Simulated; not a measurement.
# Zr2Fe: a trial structure relaxed, part 3 of 3

Where does Zr2Fe go from the start given, structure reported for this formula (I4/mcm, No. 140)?

DFT PBE, scalar-relativistic, plane waves, PAW. Earlier steps stand in the parts before.

## (4) Variant: hubbard.sites [{species: Zr, l: d, u_eff: 6.0}], hubbard.double_counting fll, occupations.method fermi_dirac, occupations.width 0.01

The input, input.yaml:

```yaml
crystal:
  lattice:
    - [-3.1276236165, 3.1276236165, 2.8662942838]
    - [3.1276236165, -3.1276236165, 2.8662942838]
    - [3.1276236165, 3.1276236165, -2.8662942838]
  atoms:
    - { symbol: Zr, position: [0.6796144885, 0.1796144885, 0.8592289771] }
    - { symbol: Zr, position: [0.1796144885, 0.3203855115, 0.5] }
    - { symbol: Zr, position: [0.3203855115, 0.8203855115, 0.1407710229] }
    - { symbol: Zr, position: [0.8203855115, 0.6796144885, 0.5] }
    - { symbol: Fe, position: [0.25, 0.25, 0.0] }
    - { symbol: Fe, position: [0.75, 0.75, 0.0] }
basis:
  ecutwfc: 420
kpoints:
  mp_grid: { grid: [10, 10, 10] }
hamiltonian:
  xc: pbe
  hubbard: { sites: [{ species: Zr, l: d, u_eff: 6.0 }], double_counting: fll }
scf:
  occupations: { method: fermi_dirac, width: 0.01 }
output:
  forces: true
  eigenvalues: true
  stress: true
```

Started as:

```sh
$ dft run input.yaml --threads 1 --pin off --max-ram 2560MiB --backend cpu --events-out ev --progress --plain --runs-dir out
```

Log (excerpt; [...] marks lines left out):

```text
Warning: RAYON_NUM_THREADS=1 ignored (pool sized by the plan → 1); use --threads N
Zr: projections on atomic orbitals take those of the free atom [Ar 3d10] 4s2 4p6 4d2 5s2, of charge +0.00 (hamiltonian.pseudopotentials.projection_atoms); the dataset's partial waves leave at most 4.4e-6 of an orbital's norm unspanned inside its sphere
[...]
  atom   3  Zr     0.00616998     0.00616998     0.00000000
  atom   4  Zr    -0.00616998     0.00616998     0.00000000
  atom   5  Fe    -0.00000000    -0.00000000     0.00000000
  atom   6  Fe    -0.00000000    -0.00000000     0.00000000
[...]
--- Stress (GPa, compression-positive) ---
        8.392437       0.000000       0.000000
        0.000000       8.392437      -0.000000
        0.000000       0.000000       9.028327
  P = ⅓ Tr σ = 8.6044 GPa (86.044 kbar)
--- Band table (eV; the first three rows and the last of 102) ---
[...]
Occupation matrices written to <dir>
```

Wall time 76 s (1 thread of Arm Neoverse V1, shared host); peak memory 1 GiB.

| run | ending | energy change | pressure (GPa) | gap (eV) | force (eV/Å) | cycles | time |
| --- | --- | --- | --- | --- | --- | --- | --- |
| step 3 | converged | 0 | 0.0 | 0.00 | 0.00 | - | 4 min |
| variant | converged | +4.19 eV/atom (σ→0) (U changed: no physical gain or loss) | 8.6 | 0.00 | 0.01 | 17 | 76 s |

Changing the Hubbard U and smearing moves the energy by +4.19 eV/atom (σ→0 values), and the pressure goes from 0.0 to 8.6 GPa. The U term adds an energy of its own, so the shift says nothing about which run is better.

## (5) Results

The summary covers parts 1 to 3. Changes of volume or cell count from the first structure of part 1.

Formation energies count from the elements, computed with the same settings in runs not shown here.

```
                          quantity                                                                      value
               cell (conventional)  a = 6.255 Å, b = 6.255 Å, c = 5.733 Å, α = 90.00°, β = 90.00°, γ = 90.00°
                       space group                                                           I4/mcm (No. 140)
                            volume                                                              18.69 Å³/atom
                   gap on the mesh                                                               none (metal)
formation energy from the elements                                                             -0.153 eV/atom
```

The space group stayed I4/mcm, and from the first guess the volume went from 19.01 to 18.69 Å³/atom. With -0.15 eV/atom it lies under the elements, which doesn't yet make it stable against other compounds of them. A spin-polarised run here lost its starting moments, which speaks against magnetism, though one start doesn't rule it out.
